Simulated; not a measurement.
# CaPb: elastic constants, part 4 of 4

Aim: the elastic tensor from the stress of slightly strained cells, and the moduli that follow. Runs: cell and atoms relaxed (PAW); reference run (PAW); ions clamped (PAW); cell relaxed at 10 GPa (PAW); at 10 GPa (PAW); strain amplitude 0.0002 (PAW).

DFT r²SCAN. The steps go on from the part before.

**6. At 10 GPa, PAW**

input.yaml reads:

```yaml
crystal:
  lattice:
    - [3.34562135213, 0.0, 0.0]
    - [0.0, 3.34562135213, 0.0]
    - [0.0, 0.0, 4.41009624233]
  atoms:
    - { symbol: Ca, position: [0.0, 0.0, 0.0] }
    - { symbol: Pb, position: [0.5, 0.5, 0.5] }
kpoints:
  mp_grid: { grid: [12, 12, 10] }
scf:
  occupations: { method: fermi_dirac, width: 0.08 }
hamiltonian:
  xc: r2scan
  pseudopotentials: { kind: paw }
elastic:
  mode: relaxed_ion
  stencil: two_point
  amplitude: 0.003
```

Run with:

```sh
dft run input.yaml --threads 1 --pin off --max-ram 2560MiB --backend cpu --events-out ev --progress --plain --runs-dir out
```

Standard output:

```text
Engine: dft
Pseudopotentials: kind: paw
Pseudopotential: Ca, paw, valence charge 10, recommended cutoff 500 eV (meta_gga), Ca.paw
Pseudopotential: Pb, paw, valence charge 14, recommended cutoff 500 eV (meta_gga), Pb.paw
Functional definition: r2SCAN
  parameter k0 = 0.174
  parameter k1 = 0.065
  parameter a1 = 4.9479
  exchange = r2scan_x(k0 = k0, k1 = k1, a1 = a1)
  correlation = r2scan_c
Crystal: 2 atoms, lattice volume = 49.363 Å³
Basis set: ecut = 500 eV, 1241 PW (Γ), exchange–correlation on 100×100×144 points (64 copies of the dense FFT grid, shifted against one another)
Bands: 16, of which v1, the nominal top of the filled ones, is band 12 counted from 1 (11 counted from 0)
Symmetry: 16 space group operations
Space group: P4/mmm (ITA 123), of the structure as read, at distance tolerance 3.7e-5 Å
k-points: 168 of 1440
Non-local potential: Ca, projectors of the file, l = 0: 3, l = 1: 2, l = 2: 2
Non-local potential: Pb, projectors of the file, l = 0: 2, l = 1: 2, l = 2: 2, l = 3: 2
PAW form: soft (Blöchl's): semilocal exchange-correlation on the pseudo side does not see the compensation charge
PAW frozen core: Ca, regenerated for the run's functional (the file was generated under x = pbe(κ = 0.804, μ = 0.2195149727645171), c = pbe(β = 0.06672455060314922))
PAW frozen core: Pb, regenerated for the run's functional (the file was generated under x = pbe(κ = 0.804, μ = 0.2195149727645171), c = pbe(β = 0.06672455060314922))
PAW one-centre angular grid: Ca, 302 points (default); XC on 160 Gauss nodes
PAW one-centre angular grid: Pb, 590 points (default); XC on 160 Gauss nodes
Initial density: superposition of atomic densities (neutral atoms: chi_scale 0, normalization atom), corrected by the library's trained network
Initial wavefunctions: pseudopotential atomic-orbital guess
Functional: x = r2scan, c = r2scan; τ floored in thin density (d = 2e-4 eV/Å³)
SCF iter   1: F=—  HF=-13743.531389 eV  |F-HF|=—  |Δ(HF+E_count)|=         —  Δρ=8.03e-3  dr2=5.05e-2  dr2_τ=1.50e-2  ethr=1.77e-3  ⟨swp⟩=8.1  Hψ=17881  notcnv=0
preconditioner: auto → Kerker (q_TF=auto, 2.419 Å⁻¹)  [metal: Δε(μ)=0.057 eV  Ē_g=18.471 eV  σ=0.080 eV  W_gap=0.17  n_scr=14 (ndim 8)  ℏωp=24.8 eV  f_vac=0.000  D(μ)=0.45/eV (n_scr^D=0)]
SCF iter   2: F=—  HF=-13743.608837 eV  |F-HF|=—  |Δ(HF+E_count)|=   7.74e-2  Δρ=4.68e-3  dr2=2.31e-2  dr2_τ=1.72e-4  ethr=2.10e-4  ⟨swp⟩=2.5  Hψ=5850  notcnv=0
SCF iter   3: F=—  HF=-13743.603669 eV  |F-HF|=—  |Δ(HF+E_count)|=   5.17e-3  Δρ=1.23e-3  dr2=1.71e-3  dr2_τ=9.85e-5  ethr=9.63e-5  ⟨swp⟩=2.9  Hψ=5127  notcnv=0
SCF iter   4: F=—  HF=-13743.603632 eV  |F-HF|=—  |Δ(HF+E_count)|=   3.76e-5  Δρ=3.58e-4  dr2=8.57e-5  dr2_τ=1.95e-6  ethr=7.14e-6  ⟨swp⟩=2.3  Hψ=3534  notcnv=0
SCF iter   5: F=—  HF=-13743.603643 eV  |F-HF|=—  |Δ(HF+E_count)|=   1.16e-5  Δρ=8.97e-5  dr2=5.18e-6  dr2_τ=2.19e-7  ethr=3.57e-7  ⟨swp⟩=3.0  Hψ=4729  notcnv=0
SCF iter   6: F=—  HF=-13743.603645 eV  |F-HF|=—  |Δ(HF+E_count)|=   2.10e-6  Δρ=2.41e-5  dr2=1.73e-7  dr2_τ=1.65e-8  ethr=2.16e-8  ⟨swp⟩=2.0  Hψ=3252  notcnv=0
SCF iter   7: F=—  HF=-13743.603645 eV  |F-HF|=—  |Δ(HF+E_count)|=   1.89e-8  Δρ=5.90e-6  dr2=1.67e-8  dr2_τ=7.88e-10  ethr=7.22e-10  ⟨swp⟩=3.0  Hψ=4639  notcnv=0
SCF iter   8: F=—  HF=-13743.603645 eV  |F-HF|=—  |Δ(HF+E_count)|=   1.39e-8  Δρ=1.03e-6  dr2=4.88e-10  dr2_τ=1.45e-11  ethr=6.94e-11  ⟨swp⟩=3.0  Hψ=4676  notcnv=0
SCF iter   9: F=—  HF=-13743.603645 eV  |F-HF|=—  |Δ(HF+E_count)|=  5.48e-10  Δρ=2.83e-7  dr2=4.98e-11  dr2_τ=2.15e-12  ethr=2.03e-12  ⟨swp⟩=2.0  Hψ=4089  notcnv=0
SCF iter  10: F=—  HF=-13743.603645 eV  |F-HF|=—  |Δ(HF+E_count)|=  3.46e-11  Δρ=9.45e-8  dr2=7.93e-12  dr2_τ=2.88e-13  ethr=2.08e-13 (applied; sched 1.00e-12)  ⟨swp⟩=2.3  Hψ=4245  notcnv=0
[... 2 lines left out ...]
the search or the solves at the SCF's close seem to have found levels that the self-consistency loop had missed (the run counts 2). By its estimate they hold under 1e-12 electrons; where the run keeps them, the occupations were computed again with them
SCF 1 converged in 12 iterations: F = -13743.603645 eV  dr2 = 3.19e-14
Initial density: handed on by an earlier stage of this run
Initial wavefunctions: those handed on with the density
[... 2 lines left out ...]
preconditioner: auto → Kerker (q_TF=auto, 2.419 Å⁻¹)  [metal: Δε(μ)=0.043 eV  Ē_g=18.299 eV  σ=0.080 eV  W_gap=0.13  n_scr=14 (ndim 8)  ℏωp=24.8 eV  f_vac=0.000  D(μ)=0.47/eV (n_scr^D=0)]
[... 1 line left out ...]
SCF 2 converged in 2 iterations: F = -13743.603645 eV  dr2 = 1.67e-14
Crystal: 2 atoms, lattice volume = 49.215 Å³
Basis set: ecut = 500 eV, 1225 PW (Γ), exchange–correlation on 100×100×144 points (64 copies of the dense FFT grid, shifted against one another)
Symmetry: 8 space group operations
k-points: 294 of 1440
[... 2 lines left out ...]
preconditioner: auto → Kerker (q_TF=auto, 2.421 Å⁻¹)  [metal: Δε(μ)=0.022 eV  Ē_g=18.306 eV  σ=0.080 eV  W_gap=0.07  n_scr=14 (ndim 8)  ℏωp=24.8 eV  f_vac=0.000  D(μ)=0.47/eV (n_scr^D=0)]
[... 9 lines left out ...]
SCF 3 converged in 10 iterations: F = -13743.594242 eV  dr2 = 3.45e-14
Crystal: 2 atoms, lattice volume = 49.511 Å³
[... 2 lines left out ...]
preconditioner: auto → Kerker (q_TF=auto, 2.418 Å⁻¹)  [metal: Δε(μ)=0.014 eV  Ē_g=18.293 eV  σ=0.080 eV  W_gap=0.04  n_scr=14 (ndim 8)  ℏωp=24.8 eV  f_vac=0.000  D(μ)=0.47/eV (n_scr^D=0)]
[... 6 lines left out ...]
SCF 4 converged in 7 iterations: F = -13743.612651 eV  dr2 = 4.64e-14
[... 2 lines left out ...]
preconditioner: auto → Kerker (q_TF=auto, 2.421 Å⁻¹)  [metal: Δε(μ)=0.030 eV  Ē_g=18.302 eV  σ=0.080 eV  W_gap=0.09  n_scr=14 (ndim 8)  ℏωp=24.8 eV  f_vac=0.000  D(μ)=0.48/eV (n_scr^D=0)]
[... 9 lines left out ...]
SCF 5 converged in 10 iterations: F = -13743.594215 eV  dr2 = 1.63e-14
[... 2 lines left out ...]
preconditioner: auto → Kerker (q_TF=auto, 2.418 Å⁻¹)  [metal: Δε(μ)=0.027 eV  Ē_g=18.291 eV  σ=0.080 eV  W_gap=0.08  n_scr=14 (ndim 8)  ℏωp=24.8 eV  f_vac=0.000  D(μ)=0.47/eV (n_scr^D=0)]
[... 6 lines left out ...]
SCF 6 converged in 7 iterations: F = -13743.612654 eV  dr2 = 3.96e-14
Basis set: ecut = 500 eV, 1235 PW (Γ), exchange–correlation on 100×100×144 points (64 copies of the dense FFT grid, shifted against one another)
Symmetry: 4 space group operations
k-points: 434 of 1440
[... 11 lines left out ...]
SCF 7 converged in 10 iterations: F = -13743.603575 eV  dr2 = 4.63e-16
[... 7 lines left out ...]
SCF 8 converged in 6 iterations: F = -13743.603575 eV  dr2 = 4.43e-14
Basis set: ecut = 500 eV, 1237 PW (Γ), exchange–correlation on 100×100×144 points (64 copies of the dense FFT grid, shifted against one another)
k-points: 258 of 1440
[... 2 lines left out ...]
preconditioner: auto → Kerker (q_TF=auto, 2.419 Å⁻¹)  [metal: Δε(μ)=0.035 eV  Ē_g=18.299 eV  σ=0.080 eV  W_gap=0.11  n_scr=14 (ndim 8)  ℏωp=24.8 eV  f_vac=0.000  D(μ)=0.47/eV (n_scr^D=0)]
[... 7 lines left out ...]
SCF iter   9: F=—  HF=-13743.603599 eV  |F-HF|=—  |Δ(HF+E_count)|=  1.27e-11  Δρ=1.78e-8  dr2=1.43e-13  dr2_τ=6.71e-15  ethr=5.37e-14 (applied; sched 1.00e-12)  ⟨swp⟩=2.0  Hψ=5995  notcnv=0
SCF iter  10: F=-13743.603599 eV  HF=-13743.603599 eV  |F-HF|=3.64e-12  |Δ(HF+E_count)|=  5.46e-12  Δρ=1.19e-9  dr2=5.78e-16  dr2_τ=5.44e-17  ethr=1.00e-12  ⟨swp⟩=4.2  Hψ=13445  notcnv=0
SCF 9 converged in 10 iterations: F = -13743.603599 eV  dr2 = 5.78e-16
iter 1 solved again at ethr=2.77e-12 eV; its pass at ethr=3.10e-3 eV (dr2=6.64e-10 eV) is discarded
SCF iter   1: F=—  HF=-13743.603599 eV  |F-HF|=—  |Δ(HF+E_count)|=         —  Δρ=1.56e-6  dr2=6.26e-10  dr2_τ=8.31e-10  ethr=2.77e-12  ⟨swp⟩=3.0  Hψ=31440  notcnv=0
preconditioner: auto → Kerker (q_TF=auto, 2.419 Å⁻¹)  [metal: Δε(μ)=0.036 eV  Ē_g=18.299 eV  σ=0.080 eV  W_gap=0.11  n_scr=14 (ndim 8)  ℏωp=24.8 eV  f_vac=0.000  D(μ)=0.47/eV (n_scr^D=0)]
SCF iter   2: F=—  HF=-13743.603599 eV  |F-HF|=—  |Δ(HF+E_count)|=   1.37e-8  Δρ=8.51e-7  dr2=2.11e-10  dr2_τ=5.76e-11  ethr=2.61e-12  ⟨swp⟩=2.0  Hψ=7304  notcnv=0
SCF iter   3: F=—  HF=-13743.603599 eV  |F-HF|=—  |Δ(HF+E_count)|=   3.06e-9  Δρ=2.44e-7  dr2=4.53e-11  dr2_τ=1.45e-12  ethr=8.80e-13 (applied; sched 1.00e-12)  ⟨swp⟩=2.2  Hψ=5348  notcnv=0
SCF iter   4: F=—  HF=-13743.603599 eV  |F-HF|=—  |Δ(HF+E_count)|=  1.09e-11  Δρ=1.57e-7  dr2=1.36e-11  dr2_τ=1.11e-12  ethr=1.89e-13 (applied; sched 1.00e-12)  ⟨swp⟩=2.1  Hψ=4774  notcnv=0
SCF iter   5: F=—  HF=-13743.603599 eV  |F-HF|=—  |Δ(HF+E_count)|=  6.00e-11  Δρ=5.67e-8  dr2=2.82e-12  dr2_τ=5.04e-14  ethr=5.66e-14 (applied; sched 1.00e-12)  ⟨swp⟩=2.0  Hψ=4743  notcnv=0
SCF iter   6: F=—  HF=-13743.603599 eV  |F-HF|=—  |Δ(HF+E_count)|=  3.64e-12  Δρ=2.08e-8  dr2=3.70e-13  dr2_τ=7.83e-15  ethr=1.17e-14 (applied; sched 1.00e-12)  ⟨swp⟩=2.0  Hψ=4892  notcnv=0
SCF iter   7: F=-13743.603599 eV  HF=-13743.603599 eV  |F-HF|=0.00e0  |Δ(HF+E_count)|=  7.28e-12  Δρ=4.31e-9  dr2=1.04e-14  dr2_τ=3.60e-16  ethr=1.00e-12  ⟨swp⟩=4.6  Hψ=14453  notcnv=0
SCF 10 converged in 7 iterations: F = -13743.603599 eV  dr2 = 1.04e-14
SCF converged after 2 iterations
Free energy (F): -13743.603645 eV
Harris-Foulkes:  -13743.603645 eV  (|F-HF|=1.82e-12)
Internal energy: -13743.593469 eV  (E = F + TS)
E sigma→0 (E₀):  -13743.598557 eV
Entropy (-TS):   -0.010177 eV (-5.088 meV/atom)
Fermi energy:    11.995511 eV
--- Per-component energies (eV) ---
  E_band       = -140.992752
  E_kinetic    = 574.841341
  E_local      = -1598.060446  (includes V_loc(G=0)·N_el)
  E_nonlocal   = 413.599339
  E_hartree    = 599.652671
  E_xc         = -346.371616
  E_vxc        = -341.474366  (∫ρ·V_xc dr)
  E_paw        = -11301.557967  (= ΣΔE_a)
  E_vpaw       = -411.666345  (= ΣTr[D̂ρ^β])
  E_aug_tail   = 0.000015  (compensation charges beyond the density's cutoff)
  E_vtau       = 22.462369  (kinetic-family band-sum trace: ∫τ·v_τ [+ j·A + Jᵃ·Aᵃ] dr)
  E_ewald      = -2086.441642
  E_core_change = 0.744837  (= ΣΔE_core)
  E_smearing   = -0.010177  (= −TS)
  E_closure    = 0.000000  (closes the sum)
  Σ components = -13743.603645   (vs F -13743.603645, Δ=0.00e0)
--- Forces (eV/Å), atoms counted from 1 ---
  atom   1  Ca     0.00000000     0.00000000     0.00000000
  atom   2  Pb     0.00000000     0.00000000     0.00000000
  max |Σ_I F_I| component: 1.01e-28 eV/Å
--- Stress (GPa, compression-positive) ---
        9.956466       0.000000       0.000000
        0.000000       9.956466       0.000000
        0.000000       0.000000       9.973013
  P = ⅓ Tr σ = 9.9620 GPa (99.620 kbar)
--- Band table (eV; the first three rows and the last of 168) ---
  k-point 0: bands = ["-31.2140", "-11.3752", "-11.2527", "-11.2527", "-5.8065", "-5.5481", "-5.3822", "-5.3822", "-5.3607", "0.4628", "10.8895", "11.9858", "13.2169", "16.0997", "16.0997", "16.3737"]
  k-point 1: bands = ["-31.2138", "-11.3807", "-11.2531", "-11.2531", "-5.8062", "-5.5442", "-5.3812", "-5.3812", "-5.3606", "0.5284", "10.0489", "12.7438", "13.2196", "15.5348", "15.5348", "17.0551"]
  k-point 2: bands = ["-31.2134", "-11.3951", "-11.2541", "-11.2541", "-5.8054", "-5.5341", "-5.3785", "-5.3785", "-5.3604", "0.7105", "8.8936", "13.2267", "13.6603", "14.9860", "14.9860", "17.2051"]
  k-point 167: bands = ["-31.1454", "-11.5630", "-11.5630", "-11.3199", "-5.6476", "-5.5057", "-5.5057", "-5.2585", "-5.1564", "5.5791", "8.9982", "8.9982", "9.5385", "15.9865", "16.2846", "16.4389"]
--- Elastic constants: 4 strain directions × 2 members + reference (group order 16) ---
  dense FFT box of the reference and of every strained cell: 25×25×36
  strains applied: 11, 33, 23, 12; error gains: componentwise 1.00 (the most a stress slope's error grows in a printed constant), spectral 1.41 (1 for all six strains in a standard setting)
  C = ∂σ_k/∂η_j (tension-positive GPa; Voigt order 11 22 33 23 13 12):
       143.756     33.109     52.378      0.000      0.000     -0.000
        33.109    143.756     52.378      0.000      0.000     -0.000
        52.388     52.388    151.576      0.000      0.000     -0.000
         0.000      0.000      0.000     45.804      0.000      0.000
         0.000      0.000      0.000      0.000     45.804      0.000
        -0.000      0.000      0.000      0.000      0.000     28.468
  reference stress σ⁰ (GPa):     -9.956     -9.956     -9.973     -0.000     -0.000     -0.000
  C* (energy form; C + prestress term) asymmetry max|C*_kj − C*_jk| = 6.972e-3 GPa — a small one proves nothing (zero by symmetry where the batch's group is 432, −43m or m−3m); a large one is finite-difference/SCF noise where every solve meets its electron count
  moduli (Voigt/Reuss/Hill, GPa): K = 79.43/78.82/79.12   G = 44.10/41.94/43.02   E = 109.25   ν = 0.270
  mechanically stable: yes (min eigenvalue of sym C = 28.47 GPa)
  strain η (Voigt 11):  stress-route row diagonal C_11 = 143.76 GPa, energy-path curvature d²(F+E_count+ΔE)/dδ²/Ω₀ = 143.75 GPa
         δ    σ_11 (GPa)             F (eV)   n_scf  n_hpsi   n_pw
    -3.000e-3     -10.3926      -13743.5942417      10  118315   1270   relax 0 steps, max|allowed force component| 3.06e-30 eV/Å
     3.000e-3      -9.5301      -13743.6126505       7   89556   1280   relax 0 steps, max|allowed force component| 3.16e-30 eV/Å
  strain η (Voigt 33):  stress-route row diagonal C_33 = 151.58 GPa, energy-path curvature d²(F+E_count+ΔE)/dδ²/Ω₀ = 151.58 GPa
         δ    σ_33 (GPa)             F (eV)   n_scf  n_hpsi   n_pw
    -3.000e-3     -10.4307      -13743.5942155      10   65474   1272   relax 0 steps, max|allowed force component| 4.44e-31 eV/Å
     3.000e-3      -9.5212      -13743.6126537       7   51611   1288   relax 0 steps, max|allowed force component| 4.73e-30 eV/Å
  strain η (Voigt 23):  stress-route row diagonal C_44 = 45.80 GPa, energy-path curvature d²(F+E_count+ΔE)/dδ²/Ω₀ = 50.79 GPa
         δ    σ_23 (GPa)             F (eV)   n_scf  n_hpsi   n_pw
    -3.000e-3      -0.1374      -13743.6035749      10  159330   1272   relax 0 steps, max|allowed force component| 0.00e0 eV/Å
     3.000e-3       0.1374      -13743.6035749       6  130211   1272   relax 0 steps, max|allowed force component| 0.00e0 eV/Å
  strain η (Voigt 12):  stress-route row diagonal C_66 = 28.47 GPa, energy-path curvature d²(F+E_count+ΔE)/dδ²/Ω₀ = 33.45 GPa
         δ    σ_12 (GPa)             F (eV)   n_scf  n_hpsi   n_pw
    -3.000e-3      -0.0854      -13743.6035991      10   96777   1272   relax 0 steps, max|allowed force component| 1.55e-28 eV/Å
     3.000e-3       0.0854      -13743.6035991       7   77624   1272   relax 0 steps, max|allowed force component| 1.29e-28 eV/Å
```

Wall time 2.9 min (1 thread of Intel Xeon Platinum 8488C (Sapphire Rapids), shared host); peak memory 0.8 GiB.

C in GPa (Voigt order xx, yy, zz, yz, xz, xy):

```
143.8  33.1  52.4   0.0   0.0   0.0
 33.1 143.8  52.4   0.0   0.0   0.0
 52.4  52.4 151.6   0.0   0.0   0.0
  0.0   0.0   0.0  45.8   0.0   0.0
  0.0   0.0   0.0   0.0  45.8   0.0
  0.0   0.0   0.0   0.0   0.0  28.5
```

**7. Strain amplitude 0.0002, PAW**

input.yaml: that of step 6 with these lines changed.

```diff
@@ -2,5 +2,5 @@
   lattice:
-    - [3.34562135213, 0.0, 0.0]
-    - [0.0, 3.34562135213, 0.0]
-    - [0.0, 0.0, 4.41009624233]
+    - [3.56723912631, 0.0, 0.0]
+    - [0.0, 3.56723912631, 0.0]
+    - [0.0, 0.0, 4.61835292273]
   atoms:
@@ -18,2 +18,2 @@
   stencil: two_point
-  amplitude: 0.003
+  amplitude: 0.0002
```

Run with:

```sh
dft run input.yaml --threads 1 --pin off --max-ram 2560MiB --backend cpu --events-out ev --progress --plain --runs-dir out
```

Standard output (excerpt; [...] marks lines left out):

```text
Warning: elastic: elastic.amplitude = 2e-4 is under 1e-3, the smallest value that the input manual advises. Under elastic.basis: reselect (the default) a strained cell's stress can jump where the strain carries plane waves across the cutoff. Elastic constants are stress differences [...]
[... 4 set-up lines as earlier in the session ...]
[...]
     2.000e-4       0.0039      -13743.8539844       3   95815   1525   relax 0 steps, max|allowed force component| 0.00e0 eV/Å
  strain η (Voigt 12):  stress-route row diagonal C_66 = 16.68 GPa, energy-path curvature d²(F+E_count+ΔE)/dδ²/Ω₀ = 16.63 GPa
         δ    σ_12 (GPa)             F (eV)   n_scf  n_hpsi   n_pw
    -2.000e-4      -0.0033      -13743.8539844       8   86751   1525   relax 0 steps, max|allowed force component| 6.31e-30 eV/Å
     2.000e-4       0.0033      -13743.8539844       3   57047   1525   relax 0 steps, max|allowed force component| 8.20e-29 eV/Å
```

Wall time 3 min (1 thread of Intel Xeon Platinum 8488C (Sapphire Rapids), shared host); peak memory 0.88 GiB.

These settings are unsound, so nothing is quoted from this run.

**8. Side by side**

| run | C11 | C12 | C13 | C33 | C44 | C66 | K | G | E | Poisson ratio |
| --- | --- | --- | --- | --- | --- | --- | --- | --- | --- | --- |
| ions relaxed, PAW | 84.6 | 6.0 | 20.8 | 90.7 | 19.5 | 16.7 | 39.2 | 24.0 | 59.8 | 0.246 |
| ions clamped, PAW | 84.6 | 6.0 | 20.8 | 90.7 | 19.5 | 16.7 | 39.2 | 24.0 | 59.8 | 0.246 |
| at 10 GPa, PAW | 143.8 | 33.1 | 52.4 | 151.6 | 45.8 | 28.5 | 79.1 | 43.0 | 109.3 | 0.270 |

Constants and moduli in GPa; K, G and E are Hill averages.

**9. Results**

What follows sums up all 4 parts.

```
                           quantity           value
                          C11 (PAW)          85 GPa
                          C12 (PAW)           6 GPa
                          C13 (PAW)          21 GPa
                          C33 (PAW)          91 GPa
                          C44 (PAW)          20 GPa
                          C66 (PAW)          17 GPa
    bulk, shear and Young's modulus  39, 24, 60 GPa
Debye temperature from sound speeds           196 K
         universal anisotropy index            0.58
```

In words: All eigenvalues are positive, so the crystal is mechanically stable; by PAW K = 39 and G = 24 GPa, K/G = 1.63, on the brittle side of Pugh's rough line at 1.75, which was drawn for metals. Young's modulus runs from 47 to 81 GPa with direction. Clamping the ions changes no constant by more than 1 GPa. At 10 GPa K rises to 79 GPa. Cautions: frozen-core PAW files fitted under PBE, their cores solved anew for the functional of the run; responses of metals move with mesh and smearing; no spin-orbit coupling on heavy atoms.
